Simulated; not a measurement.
# Mg3Zn: a listed cell, distorted in several ways

A set of self-consistent runs on Mg3Zn under distortions that keep the symmetry, to map its energy surface near the listed cell.

Method: DFT PBEsol, scalar-relativistic, plane waves, PAW.

## (1) The starting structure

Symmetry: I4/mmm, No. 139, tetragonal system. Conventional cell: a = 4.294 Å, b = 4.294 Å, c = 8.570 Å, α = 90.00°, β = 90.00°, γ = 90.00°. Mg (site symmetry 4/mmm) is surrounded by 8 Mg at 3.03 Å and 4 Zn at 3.04 Å. Around Mg (site symmetry -4m2) lie 8 Mg at 3.03 to 3.04 Å and 4 Zn at 3.03 Å. Zn (site symmetry 4/mmm) is surrounded by 12 Mg at 3.03 to 3.04 Å.

Coordinates:

```xyz
4
Lattice="-2.1472 2.1472 4.2848 2.1472 -2.1472 4.2848 2.1472 2.1472 -4.2848" Properties=species:S:1:pos:R:3 pbc="T T T"
Mg    0.0000    0.0000    4.2848
Mg    2.1472    0.0000    2.1424
Mg    0.0000    2.1472    2.1424
Zn    0.0000    0.0000    0.0000
```

The structure comes from the Materials Project (structure only).

## (2) A distortion that keeps the symmetry

What differs from the listed cell: strain xx, yy, zz, yz, xz, xy = +0.0, +0.0, -9.0, +0.0, +0.0, +0.0 %.

Input file input.yaml:

```yaml
crystal:
  lattice:
    - [-2.1473043872, 2.1473043872, 3.8993102764]
    - [2.1473043872, -2.1473043872, 3.8993102764]
    - [2.1473043872, 2.1473043872, -3.8993102764]
  atoms:
    - { symbol: Mg, position: [0.5, 0.5, 0.0] }
    - { symbol: Mg, position: [0.25, 0.75, 0.5] }
    - { symbol: Mg, position: [0.75, 0.25, 0.5] }
    - { symbol: Zn, position: [0.0, 0.0, 0.0] }
basis:
  ecutwfc: 420
kpoints:
  mp_grid: { grid: [14, 14, 14] }
hamiltonian:
  xc: pbesol
scf:
  occupations: { method: gaussian, width: 0.1 }
output:
  forces: true
  stress: true
  eigenvalues: true
```

Log, cut to the lines that bear on the results:

```text
Warning: RAYON_NUM_THREADS=1 ignored (pool sized by the plan → 1); use --threads N
[...]
Pseudopotentials: kind: paw
Pseudopotential: Mg, paw, valence charge 10, recommended cutoff 420 eV (normal), Mg.paw
Pseudopotential: Zn, paw, valence charge 12, recommended cutoff 420 eV (normal), Zn.paw
Functional definition: PBEsol
[...]
Crystal: 4 atoms, lattice volume = 71.918 Å³
Basis set: ecut = 420 eV, 1397 PW (Γ), exchange–correlation on 72×72×72 points (8 copies of the dense FFT grid, shifted against one another)
Bands: 26, of which v1, the nominal top of the filled ones, is band 21 counted from 1 (20 counted from 0)
Symmetry: 16 space group operations
Space group: I4/mmm (ITA 139), of the structure as read, at distance tolerance 4.2e-5 Å
k-points: 244 of 2744
[...]
SCF iter   1: F=—  HF=-9016.920893 eV  |F-HF|=—  |Δ(HF+E_count)|=         —  Δρ=2.97e-3  dr2=7.33e-3  ethr=1.77e-3  ⟨swp⟩=5.7  Hψ=27273  notcnv=0
[...]
SCF iter   8: F=-9016.915396 eV  HF=-9016.915397 eV  |F-HF|=7.09e-9  |Δ(HF+E_count)|=   3.79e-8  Δρ=2.95e-6  dr2=7.43e-9  ethr=2.38e-10  ⟨swp⟩=6.5  Hψ=25302  notcnv=0
[...]
SCF converged after 8 iterations
Free energy (F): -9016.915396 eV
[...]
E sigma→0 (E₀):  -9016.911489 eV
Entropy (-TS):   -0.007816 eV (-1.954 meV/atom)
Fermi energy:    8.029068 eV
[...]
--- Forces (eV/Å), atoms counted from 1 ---
  atom   1  Mg     0.00000000    -0.00000000     0.00000000
  atom   2  Mg    -0.00000000    -0.00000000     0.00000000
  atom   3  Mg     0.00000000    -0.00000000    -0.00000000
  atom   4  Zn     0.00000000    -0.00000000     0.00000000
[...]
--- Stress (GPa, compression-positive) ---
        4.719647      -0.000000       0.000000
       -0.000000       4.719647      -0.000000
        0.000000      -0.000000       5.672934
  P = ⅓ Tr σ = 5.0374 GPa (50.374 kbar)
--- Band table (eV; the first three rows and the last of 244) ---
  k-point 0: bands = ["-67.4552", "-67.4470", "-67.4439", "-34.4308", "-34.4062", "-34.4062", "-34.3964", "-34.3964", "-34.3929", "-34.3744", "-34.3676", "-34.3676", "-0.3582", "0.7149", "0.7267", "0.7267", "0.7455", "0.7859", "8.6698", "9.1421", "9.1421", "9.6134", "9.7155", "10.0228", [...]
[...]
```

It took 12 s on 1 thread of an x86-64 CPU, shared host; peak memory 0.64 GiB.

## (3) A change within the space group

Against the listed cell: strain xx, yy, zz, yz, xz, xy = +6.7, +6.7, -2.3, +0.0, +0.0, +0.0 %.

input.yaml, as its differences from that of step 2:

```diff
@@ -2,5 +2,5 @@
   lattice:
-    - [-2.1473043872, 2.1473043872, 3.8993102764]
-    - [2.1473043872, -2.1473043872, 3.8993102764]
-    - [2.1473043872, 2.1473043872, -3.8993102764]
+    - [-2.2903964588, 2.2903964588, 4.184850354]
+    - [2.2903964588, -2.2903964588, 4.184850354]
+    - [2.2903964588, 2.2903964588, -4.184850354]
   atoms:
@@ -22 +22,2 @@
   eigenvalues: true
+  populations: true
```

Log, cut to the lines that bear on the results:

```text
Warning: RAYON_NUM_THREADS=1 ignored (pool sized by the plan → 1); use --threads N
[...]
[... 4 set-up lines as earlier in the session ...]
[...]
Crystal: 4 atoms, lattice volume = 87.813 Å³
Basis set: ecut = 420 eV, 1685 PW (Γ), exchange–correlation on 72×72×72 points (8 copies of the dense FFT grid, shifted against one another)
Bands: 26, of which v1, the nominal top of the filled ones, is band 21 counted from 1 (20 counted from 0)
[... 1 set-up line as earlier in the session ...]
Space group: I4/mmm (ITA 139), of the structure as read, at distance tolerance 4.4e-5 Å
k-points: 244 of 2744
[...]
SCF iter   1: F=—  HF=-9016.924786 eV  |F-HF|=—  |Δ(HF+E_count)|=         —  Δρ=2.59e-3  dr2=8.96e-3  ethr=1.77e-3  ⟨swp⟩=5.9  Hψ=27960  notcnv=0
[...]
SCF converged after 7 iterations
Free energy (F): -9016.919337 eV
[...]
E sigma→0 (E₀):  -9016.915729 eV
Entropy (-TS):   -0.007217 eV (-1.804 meV/atom)
Fermi energy:    6.069538 eV
[...]
--- Forces (eV/Å), atoms counted from 1 ---
  atom   1  Mg     0.00000000     0.00000000     0.00000000
  atom   2  Mg     0.00000000    -0.00000000     0.00000000
  atom   3  Mg     0.00000000    -0.00000000     0.00000000
  atom   4  Zn     0.00000000     0.00000000    -0.00000000
[...]
--- Stress (GPa, compression-positive) ---
       -3.916944       0.000000       0.000000
        0.000000      -3.916944       0.000000
       -0.000000      -0.000000      -2.800431
  P = ⅓ Tr σ = -3.5448 GPa (-35.448 kbar)
--- Band table (eV; the first three rows and the last of 244) ---
[... band rows left out ...]
[...]
--- Löwdin populations: 4 sites ---
  site symbol       q [e]
     0     Mg      9.4417
     1     Mg      9.4280
     2     Mg      9.4280
     3     Zn     11.6365
  spilling = 0.049187 (of n_electrons = 42.000000)
```

It took 16 s on 1 thread of an x86-64 CPU, shared host; peak memory 0.67 GiB.

Per atom:

```
atom  Löwdin electrons
 Mg1              9.44
 Mg2              9.43
 Mg3              9.43
 Zn4             11.64
```

The Löwdin counts miss 2.07 of the 42 electrons, which the atomic orbitals do not span, so they are no charges.

## (4) All points side by side

```
step                                  case  energy (meV/atom)  pressure (GPa)  largest force (eV/Å)  gap on the mesh (eV)
   2  a distortion that keeps the symmetry               +0.0             5.0                  0.00                  0.00
   3       a change within the space group               -1.1            -3.5                  0.00                  0.00
```

Energies are counted from step 2, with the smearing taken to zero. A gap of 0.00 means none on the mesh at this level.

What this shows: The distorted cells of the listed formula and level show no gap on the mesh.
